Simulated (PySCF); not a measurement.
# BLYP/def2-TZVP run of GeH4 (germane)

What is the vertical ionisation energy of GeH4 (germane) at BLYP/def2-TZVP? Input form: a Python script.

Program for the calculation: PySCF 2.14.0.

3 further runs of the same task are left out: 3 set aside as unsound or not needed. Runs told in other sessions of the task aren't counted.

## 1. The system as given

The species is GeH4 (5 atoms), meant as a singlet with charge 0. As SMILES, `[GeH4]`. The shape is that of a PBE0-D4/def2-TZVP optimisation.

Bond lengths: Ge1–H2 1.534 Å, Ge1–H3 1.534 Å, Ge1–H4 1.534 Å, Ge1–H5 1.534 Å. Angles: H2–Ge1–H3 109.5°, H2–Ge1–H4 109.5°, H2–Ge1–H5 109.5°, H3–Ge1–H4 109.5°, H3–Ge1–H5 109.5°, H4–Ge1–H5 109.5°.

## 2. The energy at BLYP/def2-TZVP

Contents of start.xyz:

```xyz
5

Ge     0.000100     0.000100     0.000000
H      1.148100    -0.756300     0.680600
H     -1.238800    -0.030000     0.904200
H     -0.329200    -0.669100    -1.340600
H      0.419800     1.455400    -0.244100
```

Contents of job.py:

```python
from pyscf import gto, dft

system = gto.Mole()
system.atom = 'start.xyz'
system.basis = 'def2-tzvp'
system.max_memory = 1860
system.spin = 0
system.charge = 0
system.verbose = 3
system.build()

mf = dft.RKS(system)
mf.xc = 'blyp'
mf.conv_tol = 1e-10
mf.grids.level = 5
mf.kernel()
if not mf.converged:
    mf = mf.newton().run(mf.mo_coeff, mf.mo_occ)

energy = mf.e_tot
print('Final energy', energy)
```

Launch:

```bash
$ OMP_NUM_THREADS=1 python job.py
```

Log:

```text
converged SCF energy = -2079.43095638883
Final energy -2079.4309563888332
```

It took 6.3 s on 1 thread of Arm Neoverse V1, shared host; peak memory 0.35 GiB.

## 3. The doublet cation at the same level

Contents of input.py:

```python
from pyscf import gto, dft

mol = gto.M(
    atom='''
Ge     0.000189     0.000189     0.000000
H      2.169595    -1.429200     1.286148
H     -2.340993    -0.056692     1.708690
H     -0.622098    -1.264416    -2.533367
H      0.793307     2.750307    -0.461282
''',
    unit='bohr',
    basis='def2-tzvp',
    verbose=4,
    charge=1,
    spin=1,
    max_memory=1860,
)

mf = dft.UKS(mol)
mf.xc = 'blyp'
mf.grids.level = 5
mf.conv_tol = 1e-10
mf.kernel()
if not mf.converged:
    mf = mf.newton().run(mf.mo_coeff, mf.mo_occ)

e_tot = mf.e_tot
print('E(%s) = %.9f' % ('BLYP', e_tot))
```

Launch:

```bash
$ OMP_NUM_THREADS=1 python input.py
```

Log:

```text
PySCF version 2.14.0

[INPUT] num. atoms = 5
[INPUT] num. electrons = 35
[INPUT] charge = 1
[INPUT] spin (= nelec alpha-beta = 2S) = 1
[INPUT] symmetry False subgroup None
[INPUT] Mole.unit = bohr
[INPUT] Symbol           X                Y                Z      unit          X                Y                Z       unit  Magmom
[INPUT]  1 Ge     0.000100014493   0.000100014493   0.000000000000 AA    0.000189000000   0.000189000000   0.000000000000 Bohr   0.0
[INPUT]  2 H      1.148100230926  -0.756300069847   0.680600211470 AA    2.169595000000  -1.429200000000   1.286148000000 Bohr   0.0
[INPUT]  3 H     -1.238800146523  -0.030000114441   0.904199808527 AA   -2.340993000000  -0.056692000000   1.708690000000 Bohr   0.0
[INPUT]  4 H     -0.329200084559  -0.669100132323  -1.340600083297 AA   -0.622098000000  -1.264416000000  -2.533367000000 Bohr   0.0
[INPUT]  5 H      0.419799985663   1.455399787434  -0.244099922208 AA    0.793307000000   2.750307000000  -0.461282000000 Bohr   0.0

nuclear repulsion = 45.420422448038
number of shells = 32
number of NR pGTOs = 132
number of NR cGTOs = 72
basis = def2-tzvp
ecp = {}

******** <class 'pyscf.dft.uks.UKS'> ********
method = UKS
initial guess = minao
damping factor = 0
level_shift factor = 0
DIIS = <class 'pyscf.scf.diis.CDIIS'>
diis_start_cycle = 1
diis_space = 8
diis_damp = 0
SCF conv_tol = 1e-10
SCF conv_tol_grad = None
SCF max_cycles = 50
direct_scf = True
direct_scf_tol = 1e-13
number electrons alpha = 18  beta = 17
XC library pyscf.dft.libxc version 7.0.0
    S. Lehtola, C. Steigemann, M. J.T. Oliveira, and M. A.L. Marques.,  SoftwareX 7, 1–5 (2018)
XC functionals = blyp
    A. D. Becke.,  Phys. Rev. A 38, 3098 (1988)
    C. Lee, W. Yang, and R. G. Parr.,  Phys. Rev. B 37, 785 (1988)
    B. Miehlich, A. Savin, H. Stoll, and H. Preuss.,  Chem. Phys. Lett. 157, 200 (1989)
radial grids:
    Treutler-Ahlrichs [JCP 102, 346 (1995); DOI:10.1063/1.469408] (M4) radial grids

becke partition: Becke, JCP 88, 2547 (1988); DOI:10.1063/1.454033
pruning grids: <function nwchem_prune>
grids dens level: 5
symmetrized grids: False
atomic radii adjust function: <function treutler_atomic_radii_adjust>
small_rho_cutoff = 0
Set gradient conv threshold to 1e-05
tot grids = 138896
init E= -2078.66129004586
[... the frontier-level lines of each cycle are left out ...]


cycle= 1 E= -2078.90008229028  delta_E= -0.239  |g|= 0.676  |ddm|= 1.08
cycle= 2 E= -2078.76804951323  delta_E= 0.132  |g|= 0.967  |ddm|= 0.931
cycle= 3 E= -2078.96382337213  delta_E= -0.196  |g|= 0.16  |ddm|= 0.753
cycle= 4 E= -2078.95651961122  delta_E= 0.0073  |g|= 0.179  |ddm|= 0.589
cycle= 5 E= -2078.96499887553  delta_E= -0.00848  |g|= 0.153  |ddm|= 0.578
cycle= 6 E= -2078.97113973854  delta_E= -0.00614  |g|= 0.132  |ddm|= 0.572
cycle= 7 E= -2078.97154647523  delta_E= -0.000407  |g|= 0.133  |ddm|= 0.57
cycle= 8 E= -2078.97437933676  delta_E= -0.00283  |g|= 0.12  |ddm|= 0.193



cycle= 9 E= -2078.98584042907  delta_E= -0.0115  |g|= 0.0851  |ddm|= 0.428



cycle= 10 E= -2078.97009157858  delta_E= 0.0157  |g|= 0.134  |ddm|= 0.546



[... cycles 11 to 40 left out ...]
cycle= 41 E= -2078.97757075977  delta_E= -0.000772  |g|= 0.113  |ddm|= 0.0376



cycle= 42 E= -2078.99211924903  delta_E= -0.0145  |g|= 0.0557  |ddm|= 0.269



cycle= 43 E= -2078.9809518712  delta_E= 0.0112  |g|= 0.103  |ddm|= 0.158



cycle= 44 E= -2078.98450313768  delta_E= -0.00355  |g|= 0.0905  |ddm|= 0.0501



cycle= 45 E= -2078.98230970835  delta_E= 0.00219  |g|= 0.0975  |ddm|= 0.143



cycle= 46 E= -2078.99204701881  delta_E= -0.00974  |g|= 0.0554  |ddm|= 0.287
cycle= 47 E= -2078.99068898548  delta_E= 0.00136  |g|= 0.0635  |ddm|= 0.0306
cycle= 48 E= -2078.98457375618  delta_E= 0.00612  |g|= 0.091  |ddm|= 0.274
cycle= 49 E= -2078.99598593133  delta_E= -0.0114  |g|= 0.0191  |ddm|= 0.254
cycle= 50 E= -2078.99631215028  delta_E= -0.000326  |g|= 0.0112  |ddm|= 0.0177
SCF not converged.
SCF energy = -2078.99631215028 after 50 cycles  <S^2> = 0.75507111  2S+1 = 2.0050647

******** <class 'pyscf.soscf.newton_ah.SecondOrderUKS'> ********
method = SecondOrderUKS
initial guess = minao
damping factor = 0
level_shift factor = 0
DIIS = <class 'pyscf.scf.diis.CDIIS'>
diis_start_cycle = 1
diis_space = 8
diis_damp = 0
SCF conv_tol = 1e-10
SCF conv_tol_grad = None
SCF max_cycles = 50
direct_scf = True
direct_scf_tol = 1e-13
number electrons alpha = 18  beta = 17
XC library pyscf.dft.libxc version 7.0.0
    S. Lehtola, C. Steigemann, M. J.T. Oliveira, and M. A.L. Marques.,  SoftwareX 7, 1–5 (2018)
XC functionals = blyp
    A. D. Becke.,  Phys. Rev. A 38, 3098 (1988)
    C. Lee, W. Yang, and R. G. Parr.,  Phys. Rev. B 37, 785 (1988)
    B. Miehlich, A. Savin, H. Stoll, and H. Preuss.,  Chem. Phys. Lett. 157, 200 (1989)
radial grids:
    Treutler-Ahlrichs [JCP 102, 346 (1995); DOI:10.1063/1.469408] (M4) radial grids

becke partition: Becke, JCP 88, 2547 (1988); DOI:10.1063/1.454033
pruning grids: <function nwchem_prune>
grids dens level: 5
symmetrized grids: False
atomic radii adjust function: <function treutler_atomic_radii_adjust>
small_rho_cutoff = 0
******** <class 'pyscf.dft.uks.UKS'> Newton solver flags ********
SCF tol = 1e-10
conv_tol_grad = None
max. SCF cycles = 50
direct_scf = True
direct_scf_tol = 1e-13
max_cycle_inner = 12
max_stepsize = 0.05
ah_start_tol = 1e+09
ah_level_shift = 0
ah_conv_tol = 1e-12
ah_lindep = 1e-14
ah_start_cycle = 1
ah_max_cycle = 40
ah_grad_trust_region = 2.5
kf_interval = 4
kf_trust_region = 5
canonicalization = True
Set conv_tol_grad to 1e-05
Initial guess E= -2078.99631215028  |g|= 0.0111927
macro= 0  E= -2078.99648005073  delta_E= -0.0001679  |g|= 5.10398e-05  3 KF 13 JK
macro= 1  E= -2078.99648005074  delta_E= -1.00044e-11  |g|= 2.24855e-06  1 KF 2 JK
Canonicalize SCF orbitals
macro X = 2  E=-2078.99648005074  |g|= 2.24855e-06  total 5 KF 18 JK
converged SCF energy = -2078.99648005074  <S^2> = 0.75505574  2S+1 = 2.0050494
E(BLYP) = -2078.996480051
```

Wall time 85 s (1 thread of Arm Neoverse V1, shared host); peak memory 0.5 GiB.

## 4. Summary of results

Level: BLYP/def2-TZVP.

| quantity | value |
| --- | --- |
| singlet GeH4: total energy | -2079.43096 Eh |
| singlet GeH4: dipole moment | 0.00 D |
| singlet GeH4: HOMO energy | -8.25 eV |
| singlet GeH4: LUMO energy | 0.14 eV |
| singlet GeH4: HOMO–LUMO gap | 8.39 eV |
| doublet cation: total energy | -2078.99648 Eh |
| doublet cation: HOMO energy (highest over α and β) | -15.48 eV |
| doublet cation: LUMO energy (lowest over α and β) | -15.44 eV |
| doublet cation: ⟨S²⟩ | 0.755 |
| vertical ionisation energy (to the doublet cation) | 11.823 eV |

The vertical ionisation energy comes to 11.82 eV (273 kcal/mol). The negative HOMO energy of the first species, 8.25 eV, lies 3.57 eV below that difference. Mulliken charges (singlet GeH4) run from -0.03 on H2 to +0.11 on Ge1.
